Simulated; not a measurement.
# AlBH₆OSi: a spread of methods and bases

How do the results and run time of AlBH₆OSi respond when the settings are drawn wide?

The runs use an electronic-structure code, Gaussian basis; the settings change from run to run.

## Step 1: The molecule

The geometry comes from an earlier relaxation with PBE0-D4 in a triple-zeta def2 set; it is a stationary point, not always the lowest conformer.

SMILES `OB[SiH2][AlH2]`, 10 atoms, charge 0, spin multiplicity 1.

Atoms are counted from 1 here; the program's logs count them from 0.

Bond lengths: O1–B2 1.353 Å, O1–H5 0.962 Å, B2–Si3 2.020 Å, B2–H6 1.206 Å, Si3–Al4 2.453 Å, Si3–H7 1.495 Å, Si3–H8 1.492 Å, Al4–H9 1.591 Å, Al4–H10 1.590 Å. Angles: B2–O1–H5 113.5°, O1–B2–Si3 119.4°, O1–B2–H6 119.3°, Si3–B2–H6 121.3°, B2–Si3–Al4 107.9°, B2–Si3–H7 109.0°, B2–Si3–H8 112.6°, Al4–Si3–H7 107.9°, Al4–Si3–H8 110.9°, H7–Si3–H8 108.3°, Si3–Al4–H9 120.0°, Si3–Al4–H10 121.7°, H9–Al4–H10 118.3°.

## Step 2: B3LYP/def2-TZVPP

Set apart from the defaults: D3(BJ) with three-body dispersion.

The input, in.yaml:

```yaml
crystal:
  periodic: [false, false, false]
  atoms:
    - {symbol: O, position_ang: [-1.608056, 1.723645, -0.121361]}
    - {symbol: B, position_ang: [-0.351433, 1.413421, 0.271993]}
    - {symbol: Si, position_ang: [0.695543, 0.027935, -0.759281]}
    - {symbol: Al, position_ang: [0.360784, -2.141042, 0.337557]}
    - {symbol: H, position_ang: [-2.040061, 2.368332, 0.446731]}
    - {symbol: H, position_ang: [0.100286, 1.928505, 1.264512]}
    - {symbol: H, position_ang: [2.150626, 0.361417, -0.684389]}
    - {symbol: H, position_ang: [0.301886, -0.035603, -2.196497]}
    - {symbol: H, position_ang: [0.994300, -2.413153, 1.770857]}
    - {symbol: H, position_ang: [-0.520774, -3.284657, -0.327124]}
basis:
  gaussian: {orbitals: def2-TZVPP}
hamiltonian: {xc: {name: B3LYP}, dispersion: d3bjatm}
```

Started as:

```bash
dft run in.yaml --threads 2 --pin off --events-out ev --progress --plain --max-ram 4352MiB
```

What it wrote:

```text
Functional definition: B3LYP
  name "B3LYP"
  cite "Stephens, Devlin, Chabalowski & Frisch, J. Phys. Chem. 98, 11623 (1994) doi:10.1021/j100096a001"
  cite "Becke, Phys. Rev. A 38, 3098 (1988) doi:10.1103/PhysRevA.38.3098"
  cite "Lee, Yang & Parr, Phys. Rev. B 37, 785 (1988) doi:10.1103/PhysRevB.37.785"
  cite "Vosko, Wilk & Nusair, Can. J. Phys. 58, 1200 (1980) doi:10.1139/p80-159"
  parameter a0 = 0.2
  parameter ax = 0.72
  parameter ac = 0.81
  exchange = (1 - a0 - ax)*slater_x + ax*b88_x + a0*exact_x
  correlation = (1 - ac)*vwn_rpa_c + ac*lyp_c
1258 factors; their error is unknown
mean field evaluation 1: about -17293.7063 eV, gradient 5.3e1 eV
mean field evaluation 2: about -17283.1579 eV, gradient 9.2e1 eV
mean field evaluation 4: about -17298.9594 eV, gradient 4.0e0 eV
mean field evaluation 8: about -17299.0063 eV, gradient 3.4e-2 eV
mean field -17299.02342040 eV, -635.7273850005 hartree, gradient 7.6e-5 eV, S^2 0.000000; 0 other end points of the search recorded, 0 dependent functions left out
reference -17299.02374366 eV, -635.7273968800 hartree; 23, 23 occupied and 207, 207 virtual orbitals, 1258 factors
Total energy: -17299.36116796 eV, -635.7397969942 hartree
```

Run time: 1.3 s. Hardware: 2 threads of AMD EPYC 9B45, shared host; peak memory 0.41 GiB.

## Step 3: BHLYP/def2-TZVPP

Options: density fitting with def2-universal-jkfit, D3(BJ) dispersion.

Edit in.yaml of step 2 so:

```diff
@@ -14,3 +14,4 @@
 basis:
-  gaussian: {orbitals: def2-TZVPP}
-hamiltonian: {xc: {name: B3LYP}, dispersion: d3bjatm}
+  gaussian: {orbitals: def2-TZVPP, fitting: {mean_field: def2-universal-jkfit}}
+hamiltonian: {xc: {name: BHLYP}, dispersion: d3bj}
+output: {forces: true}
```

Launched as before.

What it wrote (excerpt; [...] marks lines left out):

```text
Functional definition: BHLYP
  name "BHLYP"
  cite "Becke, J. Chem. Phys. 98, 1372 (1993) doi:10.1063/1.464304"
  cite "Becke, Phys. Rev. A 38, 3098 (1988) doi:10.1103/PhysRevA.38.3098"
  cite "Lee, Yang & Parr, Phys. Rev. B 37, 785 (1988) doi:10.1103/PhysRevB.37.785"
[...]
516 factors; integrals over basis functions are off by at most 1.2e0 eV
[...]
mean field -17296.15975390 eV, -635.6221471976 hartree, gradient 5.5e-5 eV, S^2 0.000000; 0 other end points of the search recorded, 0 dependent functions left out
[...]
reference -17296.15997164 eV, -635.6221551995 hartree; 23, 23 occupied and 207, 207 virtual orbitals, 516 factors
Total energy: -17296.44671252 eV, -635.6326927324 hartree
Atom 0 at    -1.608056     1.723645    -0.121361 Å, force     0.044274     0.380148     0.534846 eV/Å
Atom 1 at    -0.351433     1.413421     0.271993 Å, force    -0.108659     0.133118     0.036539 eV/Å
Atom 2 at     0.695543     0.027935    -0.759281 Å, force     0.146777     0.026135    -0.143078 eV/Å
Atom 3 at     0.360784    -2.141042     0.337557 Å, force    -0.038275    -0.173301     0.074960 eV/Å
Atom 4 at    -2.040061     2.368332     0.446731 Å, force     0.224146    -0.410588    -0.389030 eV/Å
Atom 5 at     0.100286     1.928505     1.264512 Å, force    -0.136323    -0.111604    -0.230104 eV/Å
Atom 6 at     2.150626     0.361417    -0.684389 Å, force    -0.235825    -0.046029    -0.030294 eV/Å
Atom 7 at     0.301886    -0.035603    -2.196497 Å, force     0.065455     0.027725     0.238855 eV/Å
Atom 8 at     0.994300    -2.413153     1.770857 Å, force    -0.087353     0.029212    -0.191526 eV/Å
Atom 9 at    -0.520774    -3.284657    -0.327124 Å, force     0.125782     0.145184     0.098831 eV/Å
Dipole moment:    -0.146717     0.277642     0.209323 e Å
```

Run time: 1.4 s. Hardware: 2 threads of AMD EPYC 9B45, shared host; peak memory 0.32 GiB.

Largest force 0.658 eV/Å, dipole 1.81 D.

## Step 4: r2SCAN50/def2-mTZVP

Options: D4 dispersion.

Edit in.yaml of step 3 so:

```diff
@@ -14,4 +14,3 @@
 basis:
-  gaussian: {orbitals: def2-TZVPP, fitting: {mean_field: def2-universal-jkfit}}
-hamiltonian: {xc: {name: BHLYP}, dispersion: d3bj}
-output: {forces: true}
+  gaussian: {orbitals: def2-mTZVP}
+hamiltonian: {xc: {name: r2SCAN50}, dispersion: d4}
```

Launched as before.

What it wrote (excerpt; [...] marks lines left out):

```text
Functional definition: r2SCAN50
  name "r2SCAN50"
  cite "Bursch, Neugebauer, Ehlert & Grimme, J. Chem. Phys. 156, 134105 (2022) doi:10.1063/5.0086040"
  cite "Furness, Kaplan, Ning, Perdew & Sun, J. Phys. Chem. Lett. 11, 8208 (2020) doi:10.1021/acs.jpclett.0c02405"
  cite "Furness, Kaplan, Ning, Perdew & Sun, J. Phys. Chem. Lett. 11, 9248 (2020) doi:10.1021/acs.jpclett.0c03077"
  parent r2scan
[...]
1167 factors; their error is unknown
[...]
mean field -17292.75168643 eV, -635.4969030282 hartree, gradient 1.8e-5 eV, S^2 0.000000; 0 other end points of the search recorded, 0 dependent functions left out
reference -17292.75169597 eV, -635.4969033788 hartree; 23, 23 occupied and 82, 82 virtual orbitals, 1167 factors
Total energy: -17292.81234860 eV, -635.4991323218 hartree
```

It took 1.1 s on 2 threads of AMD EPYC 9B45, shared host.

## Step 5: RPA/cc-pVDZ

Options: finite nuclei, high accuracy.

Edit in.yaml of step 4 so:

```diff
@@ -14,3 +14,5 @@
 basis:
-  gaussian: {orbitals: def2-mTZVP}
-hamiltonian: {xc: {name: r2SCAN50}, dispersion: d4}
+  gaussian: {orbitals: cc-pVDZ, nuclear_model: gaussian}
+hamiltonian: {xc: {name: HSE06}}
+correlation: {method: rpa}
+accuracy: high
```

Launched as before.

What it wrote (excerpt; [...] marks lines left out):

```text
Functional definition: HSE06
  name "HSE06"
  cite "Heyd, Scuseria & Ernzerhof, J. Chem. Phys. 118, 8207 (2003) doi:10.1063/1.1564060"
  cite "Krukau, Vydrov, Izmaylov & Scuseria, J. Chem. Phys. 125, 224106 (2006) doi:10.1063/1.2404663"
  cite "Heyd & Scuseria, J. Chem. Phys. 120, 7274 (2004) doi:10.1063/1.1668634"
  cite "Ernzerhof & Perdew, J. Chem. Phys. 109, 3313 (1998) doi:10.1063/1.476928"
  cite "Perdew, Burke & Ernzerhof, Phys. Rev. Lett. 77, 3865 (1996) doi:10.1103/PhysRevLett.77.3865"
  parent pbe
[...]
  # The whole range is PBE's own exchange, as in plane waves. The composition of these papers is wPBEh.
[...]
2189 factors; integrals over basis functions are off by at most 3.5e-9 eV
122 factors; integrals over basis functions are off by at most 1.8e-9 eV
[...]
mean field -17285.62766500 eV, -635.2351000695 hartree, gradient 3.9e-8 eV, S^2 0.000000; 0 other end points of the search recorded, 0 dependent functions left out
12 core orbitals not correlated: weight in the atoms' cores, before any rotation towards them, 1.000 or more for the frozen orbitals, at most 0.000 for the correlated occupied ones
reference -17248.94948561 eV, -633.8872018382 hartree; 11, 11 occupied and 71, 71 virtual orbitals, 2189 factors
Total energy: -17268.68060950 eV, -634.6123072670 hartree
```

Wall time 3.4 s (2 threads of AMD EPYC 9B45, shared host); peak memory 0.41 GiB.

## Step 6: wB97X/aug-cc-pVTZ

Set apart from the defaults: charge +1, multiplicity 2, atoms shaken by 0.15 Å.

The input, in.yaml:

```yaml
crystal:
  periodic: [false, false, false]
  atoms:
    - {symbol: O, position_ang: [-1.455972, 1.859204, -0.200998]}
    - {symbol: B, position_ang: [-0.492104, 1.518404, 0.151213]}
    - {symbol: Si, position_ang: [0.624732, 0.060184, -1.075749]}
    - {symbol: Al, position_ang: [0.348585, -2.087559, 0.444629]}
    - {symbol: H, position_ang: [-2.020636, 2.173735, 0.452764]}
    - {symbol: H, position_ang: [0.002420, 1.850218, 1.348240]}
    - {symbol: H, position_ang: [2.492756, 0.431558, -0.872772]}
    - {symbol: H, position_ang: [0.377725, -0.166279, -2.167881]}
    - {symbol: H, position_ang: [0.971467, -2.389553, 1.605477]}
    - {symbol: H, position_ang: [-0.385375, -3.246504, -0.302116]}
basis:
  gaussian: {orbitals: aug-cc-pVTZ}
total_charge: 1
magnetization: {spin_polarized: true, initial_magnetization: 1}
hamiltonian: {xc: {name: wB97X}}
output: {forces: true}
```

Same command.

What it wrote (excerpt; [...] marks lines left out):

```text
Functional definition: wB97X
  name "wB97X"
  cite "Chai & Head-Gordon, J. Chem. Phys. 128, 084106 (2008) doi:10.1063/1.2834918"
  cite "Becke, J. Chem. Phys. 107, 8554 (1997) doi:10.1063/1.475007"
[...]
  # The coefficients of nought are those of the uniform gas.
[...]
      + exact_x_lr(omega)
[...]
      + integral(e_c_pw_opposite_spin*poly(b97_u_opposite, 1, cos1, cos2, cos3, cos4))
1527 factors; their error is unknown
609 factors; integrals over basis functions are off by at most 3.9e-5 eV
[...]
mean field -17281.69084114 eV, -635.0904244610 hartree, gradient 2.6e-5 eV, S^2 0.765842; 2 other end points of the search recorded, 0 dependent functions left out
[...]
reference -17281.69078778 eV, -635.0904225002 hartree; 23, 22 occupied and 307, 308 virtual orbitals, 1527 factors
Total energy: -17281.69078778 eV, -635.0904225002 hartree
Atom 0 at    -1.455972     1.859204    -0.200998 Å, force   -20.496418     6.318053    -9.235270 eV/Å
Atom 1 at    -0.492104     1.518404     0.151213 Å, force    22.898283    -7.560376     9.905419 eV/Å
Atom 2 at     0.624732     0.060184    -1.075749 Å, force     6.537411     3.409223    13.858843 eV/Å
Atom 3 at     0.348585    -2.087559     0.444629 Å, force    -2.000552     0.350752    -3.874186 eV/Å
Atom 4 at    -2.020636     2.173735     0.452764 Å, force    -2.398439     1.726610     1.287817 eV/Å
Atom 5 at     0.002420     1.850218     1.348240 Å, force    -0.238885    -0.872086    -2.049067 eV/Å
Atom 6 at     2.492756     0.431558    -0.872772 Å, force    -3.286257    -0.745522    -0.410230 eV/Å
Atom 7 at     0.377725    -0.166279    -2.167881 Å, force    -3.056068    -2.550244   -13.251015 eV/Å
Atom 8 at     0.971467    -2.389553     1.605477 Å, force     2.335127    -0.331168     4.267976 eV/Å
Atom 9 at    -0.385375    -3.246504    -0.302116 Å, force    -0.294202     0.254760    -0.500287 eV/Å
Dipole moment:    -0.374587     0.215996     0.253994 e Å
```

It took 46 s on 2 threads of AMD EPYC 9B45, shared host; peak memory 1.6 GiB.

Largest force 26.069 eV/Å, ⟨S²⟩ 0.766.

(Continued in part 2 of 2.)
